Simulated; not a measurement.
# Rh: structure types compared, part 2 of 4

Which of 2 starting structures gives the lowest energy for Rh? Each is relaxed alike.

DFT PBEsol, scalar-relativistic, plane waves, PAW. The steps go on from the part before.

## 4. The relaxation (candidate A)

File input.yaml:

```yaml
crystal:
  lattice:
    - [0.0, 1.8922690415, 1.8922690415]
    - [1.8922690415, 0.0, 1.8922690415]
    - [1.8922690415, 1.8922690415, 0.0]
  atoms:
    - { symbol: Rh, position: [0.0, 0.0, 0.0] }
basis:
  ecutwfc: 420
kpoints:
  mp_grid: { grid: [24, 24, 24] }
hamiltonian:
  xc: pbesol
scf:
  occupations: { method: gaussian, width: 0.1 }
output:
  forces: true
  stress: true
  eigenvalues: true
relax:
  adjacent_minimum: "off"
  f_tol: 0.01
  max_steps: 80
  cell: { stress_tol: 0.05 }
```

Standard output:

```text
Warning: RAYON_NUM_THREADS=1 ignored (pool sized by the plan → 1); use --threads N
Engine: dft, aarch64-unknown-linux-gnu
Pseudopotentials: kind: paw
Pseudopotential: Rh, paw, valence charge 17, recommended cutoff 420 eV (normal), Rh.paw
Functional definition: PBEsol
  exchange = pbesol_x
  correlation = pbesol_c
Crystal: 1 atoms, lattice volume = 13.551 Å³
Basis set: ecut = 420 eV, 259 PW (Γ), exchange–correlation on 36×36×36 points (8 copies of the dense FFT grid, shifted against one another)
Bands: 13, of which v1, the nominal top of the filled ones, is band 9 counted from 1 (8 counted from 0)
Symmetry: 48 space group operations
Space group: Fm-3m (ITA 225), of the structure as read, at distance tolerance 2.4e-5 Å
k-points: 413 of 13824
Non-local potential: Rh, projectors of the file, l = 0: 3, l = 1: 2, l = 2: 2, l = 3: 1
PAW form: soft (Blöchl's): semilocal exchange-correlation on the pseudo side does not see the compensation charge
PAW frozen core: Rh, regenerated for the run's functional, and the local potential with it (the file was generated under x = pbe(κ = 0.804, μ = 0.2195149727645171), c = pbe(β = 0.06672455060314922))
PAW one-centre angular grid: Rh, 590 points (default); XC on 64 Gauss nodes
Initial density: superposition of atomic densities (neutral atoms: chi_scale 0, normalization atom), corrected by the library's trained network
Initial wavefunctions: pseudopotential atomic-orbital guess
Functional: x = pbesol(κ = 0.804, μ = 0.12345679012345678), c = pbesol(β = 0.046)
SCF iter   1: F=—  HF=-6338.752806 eV  |F-HF|=—  |Δ(HF+E_count)|=         —  Δρ=9.82e-3  dr2=1.07e-2  ethr=1.77e-3  ⟨swp⟩=4.9  Hψ=29550  notcnv=0
preconditioner: auto → none  [metal: Δε(μ)=0.009 eV  Ē_g=14.126 eV  σ=0.100 eV  W_gap=0.05  n_scr=0 (ndim 8)  ℏωp=30.3 eV  f_vac=0.000  D(μ)=1.08/eV (n_scr^D=14)]
SCF iter   2: F=—  HF=-6338.749812 eV  |F-HF|=—  |Δ(HF+E_count)|=   2.99e-3  Δρ=3.74e-3  dr2=1.08e-3  ethr=6.27e-5  ⟨swp⟩=2.7  Hψ=11868  notcnv=0  defer=33
SCF iter   3: F=—  HF=-6338.749497 eV  |F-HF|=—  |Δ(HF+E_count)|=   3.16e-4  Δρ=1.41e-3  dr2=4.92e-5  ethr=6.34e-6  ⟨swp⟩=2.4  Hψ=7767  notcnv=0  defer=33
SCF iter   4: F=—  HF=-6338.749488 eV  |F-HF|=—  |Δ(HF+E_count)|=   8.70e-6  Δρ=9.61e-5  dr2=4.41e-7  ethr=2.89e-7  ⟨swp⟩=2.1  Hψ=8759  notcnv=0  defer=33
iter 5 did not close the SCF: its close was put off for the readings that it lacked (scf_convergence_deferred on its scf_iter line)
SCF iter   5: F=-6338.749488 eV  HF=-6338.749488 eV  |F-HF|=3.40e-9  |Δ(HF+E_count)|=   9.44e-8  Δρ=2.29e-5  dr2=1.51e-8  ethr=2.59e-9  ⟨swp⟩=2.2  Hψ=8543  notcnv=0  defer=33
SCF iter   6: F=-6338.749488 eV  HF=-6338.749488 eV  |F-HF|=2.02e-10  |Δ(HF+E_count)|=  5.58e-10  Δρ=4.70e-6  dr2=6.10e-10  ethr=8.86e-11  ⟨swp⟩=2.5  Hψ=17934  notcnv=0
SCF 1 converged in 6 iterations: F = -6338.749488 eV  dr2 = 6.10e-10
relax step   1: F+E_penalty+E_count = -6338.74948798 eV  Δ(F+E_penalty+E_count) = +0.000e0 eV  max|allowed force component| = 0.000e0 eV/Å  Δτ_max = 0.0000 Å  P = -1.102 GPa  Ω = 13.551 Å³  (6 SCF iters, dr2 threshold 1.00e-7 eV, accepted)
Crystal: 1 atoms, lattice volume = 13.460 Å³
Initial density: handed on by an earlier stage of this run
Initial wavefunctions: those handed on with the density
iter 1 solved again at ethr=2.98e-7 eV; its pass at ethr=3.10e-3 eV (dr2=5.06e-5 eV) is discarded
SCF iter   1: F=—  HF=-6338.749615 eV  |F-HF|=—  |Δ(HF+E_count)|=         —  Δρ=6.73e-4  dr2=5.25e-5  ethr=2.98e-7  ⟨swp⟩=2.0  Hψ=34813  notcnv=0
preconditioner: auto → none  [metal: Δε(μ)=0.010 eV  Ē_g=14.224 eV  σ=0.100 eV  W_gap=0.06  n_scr=0 (ndim 8)  ℏωp=30.4 eV  f_vac=0.000  D(μ)=1.08/eV (n_scr^D=14)]
SCF iter   2: F=—  HF=-6338.749605 eV  |F-HF|=—  |Δ(HF+E_count)|=   1.02e-5  Δρ=3.25e-4  dr2=5.87e-6  ethr=2.98e-7  ⟨swp⟩=2.1  Hψ=7330  notcnv=0
SCF iter   3: F=—  HF=-6338.749604 eV  |F-HF|=—  |Δ(HF+E_count)|=   1.14e-6  Δρ=1.35e-4  dr2=7.72e-7  ethr=3.45e-8  ⟨swp⟩=2.7  Hψ=8328  notcnv=0
SCF iter   4: F=-6338.749604 eV  HF=-6338.749604 eV  |F-HF|=4.59e-9  |Δ(HF+E_count)|=   1.41e-7  Δρ=1.31e-5  dr2=5.22e-9  ethr=5.88e-10  ⟨swp⟩=3.0  Hψ=19014  notcnv=0
SCF 2 converged in 4 iterations: F = -6338.749604 eV  dr2 = 5.22e-9
relax step   2: F+E_penalty+E_count = -6338.74960431 eV  Δ(F+E_penalty+E_count) = -1.163e-4 eV  max|allowed force component| = 0.000e0 eV/Å  Δτ_max = 0.0000 Å  P = +0.901 GPa  Ω = 13.460 Å³  energy of the carried Pulay correction = +5.499e-5 eV  (4 SCF iters, dr2 threshold 1.00e-7 eV, accepted)
Crystal: 1 atoms, lattice volume = 13.501 Å³
iter 1 solved again at ethr=5.67e-8 eV; its pass at ethr=3.10e-3 eV (dr2=9.64e-6 eV) is discarded
SCF iter   1: F=—  HF=-6338.749695 eV  |F-HF|=—  |Δ(HF+E_count)|=         —  Δρ=2.97e-4  dr2=1.04e-5  ethr=5.67e-8  ⟨swp⟩=2.0  Hψ=34671  notcnv=0
preconditioner: auto → none  [metal: Δε(μ)=0.009 eV  Ē_g=14.192 eV  σ=0.100 eV  W_gap=0.05  n_scr=0 (ndim 8)  ℏωp=30.3 eV  f_vac=0.000  D(μ)=1.09/eV (n_scr^D=14)]
SCF iter   2: F=—  HF=-6338.749694 eV  |F-HF|=—  |Δ(HF+E_count)|=   8.80e-7  Δρ=1.41e-4  dr2=1.15e-6  ethr=5.67e-8  ⟨swp⟩=2.2  Hψ=7504  notcnv=0
SCF iter   3: F=—  HF=-6338.749694 eV  |F-HF|=—  |Δ(HF+E_count)|=   2.44e-7  Δρ=5.76e-5  dr2=1.44e-7  ethr=6.78e-9  ⟨swp⟩=2.6  Hψ=8200  notcnv=0
SCF iter   4: F=-6338.749694 eV  HF=-6338.749694 eV  |F-HF|=7.41e-10  |Δ(HF+E_count)|=   2.09e-8  Δρ=5.21e-6  dr2=8.12e-10  ethr=5.88e-10  ⟨swp⟩=3.5  Hψ=14350  notcnv=0
SCF 3 converged in 4 iterations: F = -6338.749694 eV  dr2 = 8.12e-10
relax step   3: F+E_penalty+E_count = -6338.74969383 eV  Δ(F+E_penalty+E_count) = -8.952e-5 eV  max|allowed force component| = 0.000e0 eV/Å  Δτ_max = 0.0000 Å  P = -0.007 GPa  Ω = 13.501 Å³  energy of the carried Pulay correction = +3.029e-5 eV  (4 SCF iters, dr2 threshold 1.00e-7 eV, accepted)
Initial wavefunctions: pseudopotential atomic-orbital guess (no wavefunctions were taken with the density)
iter 1 solved again at ethr=1.31e-8 eV; its pass at ethr=3.10e-3 eV (dr2=2.22e-6 eV) is discarded
SCF iter   1: F=—  HF=-6338.749664 eV  |F-HF|=—  |Δ(HF+E_count)|=         —  Δρ=9.16e-6  dr2=1.40e-9  ethr=1.31e-8  ⟨swp⟩=3.2  Hψ=45160  notcnv=0
preconditioner: auto → none  [metal: Δε(μ)=0.010 eV  Ē_g=14.191 eV  σ=0.100 eV  W_gap=0.05  n_scr=0 (ndim 8)  ℏωp=30.3 eV  f_vac=0.000  D(μ)=1.09/eV (n_scr^D=14)]
SCF iter   2: F=—  HF=-6338.749665 eV  |F-HF|=—  |Δ(HF+E_count)|=   1.50e-6  Δρ=4.58e-6  dr2=3.62e-10  ethr=8.23e-12  ⟨swp⟩=2.2  Hψ=8576  notcnv=0
SCF iter   3: F=—  HF=-6338.749665 eV  |F-HF|=—  |Δ(HF+E_count)|=  6.18e-10  Δρ=1.17e-6  dr2=1.64e-10  ethr=2.13e-12  ⟨swp⟩=2.3  Hψ=8014  notcnv=0
SCF iter   4: F=-6338.749665 eV  HF=-6338.749665 eV  |F-HF|=1.82e-12  |Δ(HF+E_count)|=  4.82e-11  Δρ=1.45e-7  dr2=7.05e-13  ethr=1.00e-12  ⟨swp⟩=3.8  Hψ=23319  notcnv=0
SCF 4 converged in 4 iterations: F = -6338.749665 eV  dr2 = 7.05e-13
relax step   4: F+E_penalty+E_count = -6338.74966541 eV  Δ(F+E_penalty+E_count) = +2.842e-5 eV  max|allowed force component| = 0.000e0 eV/Å  Δτ_max = 0.0000 Å  P = -0.007 GPa  Ω = 13.501 Å³  stress off target by 6.91e-3 GPa  SCF on the basis re-selected at this cell (its energy is not comparable with the rows above)  (4 SCF iters)
basis re-selected at this cell: Δ(F+E_penalty+E_count) = +2.842e-5 eV, ΔP = +0.000 GPa vs the last step (what re-selecting the basis moved, of the pressure what is left beyond the Pulay correction that the steps carried, after the strain that the cell walked since its last selection, with what the two solves' SCF thresholds leave and, on support functions, any second-order correction that the steps lacked; it is no measure of the basis error at this ecutwfc). This SCF's stress stands 6.91e-3 GPa from its target on what of the cell is left free (relax.cell.stress_tol is 5.00e-2 GPa) and its largest allowed force component is 0.00e0 eV/Å (relax.f_tol is 1.00e-2 eV/Å): within both
SCF converged after 4 iterations
Free energy (F): -6338.749665 eV
Harris-Foulkes:  -6338.749665 eV  (|F-HF|=1.82e-12)
Internal energy: -6338.744219 eV  (E = F + TS)
E sigma→0 (E₀):  -6338.746942 eV
Entropy (-TS):   -0.005446 eV (-5.446 meV/atom)
Fermi energy:    22.769057 eV
--- Per-component energies (eV) ---
  E_band       = -79.830781
  E_kinetic    = 573.712085
  E_local      = -1540.918682  (includes V_loc(G=0)·N_el)
  E_nonlocal   = 356.242164
  E_hartree    = 540.497165
  E_xc         = -220.854307
  E_vxc        = -278.289369  (∫ρ·V_xc dr)
  E_paw        = -3523.788215  (= ΣΔE_a)
  E_vpaw       = -271.572113  (= ΣTr[D̂ρ^β])
  E_aug_tail   = 0.000801  (compensation charges beyond the density's cutoff)
  E_ewald      = -2523.911430
  E_core_change = 0.276200  (= ΣΔE_core)
  E_smearing   = -0.005446  (= −TS)
  E_closure    = 0.000000  (closes the sum)
  Σ components = -6338.749665   (vs F -6338.749665, Δ=0.00e0)
--- Forces (eV/Å), atoms counted from 1 ---
  atom   1  Rh    -0.00000000    -0.00000000    -0.00000000
  max |Σ_I F_I| component: 3.29e-32 eV/Å
--- Stress (GPa, compression-positive) ---
       -0.006906      -0.000000      -0.000000
       -0.000000      -0.006906      -0.000000
       -0.000000      -0.000000      -0.006906
  P = ⅓ Tr σ = -0.0069 GPa (-0.069 kbar)
--- Band table (eV; the first three rows and the last of 413) ---
  k-point 0: bands = ["-56.1067", "-23.5692", "-23.5692", "-23.5692", "14.5809", "19.5802", "19.5802", "19.5802", "21.7536", "21.7536", "38.4820", "43.9057", "43.9057"]
  k-point 1: bands = ["-56.1046", "-23.5831", "-23.5711", "-23.5711", "14.6526", "19.5472", "19.6090", "19.6090", "21.7369", "21.7369", "38.5877", "43.5159", "44.0090"]
  k-point 2: bands = ["-56.0985", "-23.6237", "-23.5766", "-23.5766", "14.8628", "19.4572", "19.6896", "19.6896", "21.6943", "21.6943", "38.8872", "42.5977", "44.3186"]
  k-point 412: bands = ["-55.9431", "-24.0860", "-24.0860", "-23.8658", "17.5780", "18.8323", "18.8323", "21.5225", "23.7980", "32.4636", "32.4636", "34.0839", "35.5608"]
--- Relaxed structure (3 steps of the walk, 3 accepted, 1 SCFs on fresh bases) ---
  F+E_penalty+E_count = -6338.74966541 eV   max|allowed force component| = 0.000e0 eV/Å   (the final SCF, on the basis selected at the relaxed cell)
  cell:  # Å, volume = 13.5007 Å³
    - [-6.050754289063512e-35, 1.8899130164792264, 1.8899130164792264]
    - [1.8899130164792264, -5.381986709745967e-34, 1.8899130164792264]
    - [1.8899130164792264, 1.8899130164792264, 1.2738430082238982e-35]
  atoms:
    - { symbol: Rh, position: [0.0, 0.0, 0.0] }
```

Wall time 20 s (1 thread of an Arm CPU, shared host); peak memory 0.36 GiB.

Step by step:

```
step  E - E(step 1) (eV/cell)  largest force component (eV/Å)  pressure (GPa)  volume (Å³)
   1                   0.0000                          0.0000           -1.10        13.55
   2                  -0.0001                          0.0000            0.90        13.46
   3                  -0.0002                          0.0000           -0.01        13.50
   4                  -0.0002                          0.0000           -0.01        13.50
```

Step 1 is the start. Step 4 repeats the geometry before it on a plane-wave basis chosen anew for that cell, so its energy need not be comparable with the rows above.

Lengths and angles in the start's conventional setting:

|  | before | after | change |
| --- | --- | --- | --- |
| a (Å) | 3.785 | 3.780 | -0.1 % |
| b (Å) | 3.785 | 3.780 | -0.1 % |
| c (Å) | 3.785 | 3.780 | -0.1 % |
| volume (Å³/atom) | 13.55 | 13.50 | -0.4 % |
| shortest distance (Å) | 2.676 | 2.673 | -0.1 % |
| space group (0.01 Å) | Fm-3m | Fm-3m | same |

Forces and stress were held to the start's 48 operations: a distortion of lower symmetry was not tested.

## 5. Candidate B: structure listed in a database for this formula (P6_3/mmc, No. 194)

The structure is hexagonal, space group P6_3/mmc (No. 194). Conventional cell: a = 2.692 Å, b = 2.692 Å, c = 8.798 Å, α = 90.00°, β = 90.00°, γ = 120.00°. Rh (site symmetry -3m) is surrounded by 12 Rh at 2.69 Å. Rh (site symmetry -6m2) has 12 Rh at 2.69 Å as nearest neighbours.

```
CELL_PARAMETERS angstrom
2.69174 0.00000 0.00000
-1.34587 2.33112 0.00000
0.00000 0.00000 8.79807
ATOMIC_POSITIONS crystal
Rh 0.00000 0.00000 0.00000
Rh 0.33333 0.66667 0.25000
Rh 0.00000 0.00000 0.50000
Rh 0.66667 0.33333 0.75000
```

## 6. Quick check of gap, pressure and forces (candidate B)

File input.yaml:

```yaml
crystal:
  lattice:
    - [2.6917446234, 0.0, 0.0]
    - [-1.3458723117, 2.3311192244, 0.0]
    - [0.0, 0.0, 8.79807013]
  atoms:
    - { symbol: Rh, position: [0.0, 0.0, 0.0] }
    - { symbol: Rh, position: [0.33333333, 0.66666667, 0.25] }
    - { symbol: Rh, position: [0.0, 0.0, 0.5] }
    - { symbol: Rh, position: [0.66666667, 0.33333333, 0.75] }
basis:
  ecutwfc: 420
kpoints:
  mp_grid: { grid: [9, 9, 2] }
hamiltonian:
  xc: pbesol
scf:
  occupations: { method: gaussian, width: 0.1 }
  lower_state_search: "off"
output:
  forces: true
  stress: true
  eigenvalues: true
```

Standard output, shortened:

```text
[...]
SCF converged after 6 iterations
Free energy (F): -25354.900973 eV
[...]
E sigma→0 (E₀):  -25354.886699 eV
Entropy (-TS):   -0.028548 eV (-7.137 meV/atom)
Fermi energy:    22.147385 eV
[...]
--- Forces (eV/Å), atoms counted from 1 ---
  atom   1  Rh    -0.00000000    -0.00000000    -0.00000000
  atom   2  Rh     0.00000000     0.00000000    -0.00000000
  atom   3  Rh     0.00000000    -0.00000000     0.00000000
  atom   4  Rh     0.00000000    -0.00000000     0.00000000
[...]
--- Stress (GPa, compression-positive) ---
       -4.920789       0.000000      -0.000000
        0.000000      -4.920789      -0.000000
       -0.000000      -0.000000      -6.953396
  P = ⅓ Tr σ = -5.5983 GPa (-55.983 kbar)
--- Band table (eV; the first three rows and the last of 24) ---
[...]
```

Wall time 2.7 s (1 thread of an Arm CPU, shared host); peak memory 0.32 GiB.

The probe gives pressure -5.6 GPa, largest force 0.00 eV/Å, gap on this mesh none (metal). Stress or forces are large, so a loose relaxation on a coarse mesh comes first.

(Continued in part 3 of 4.)
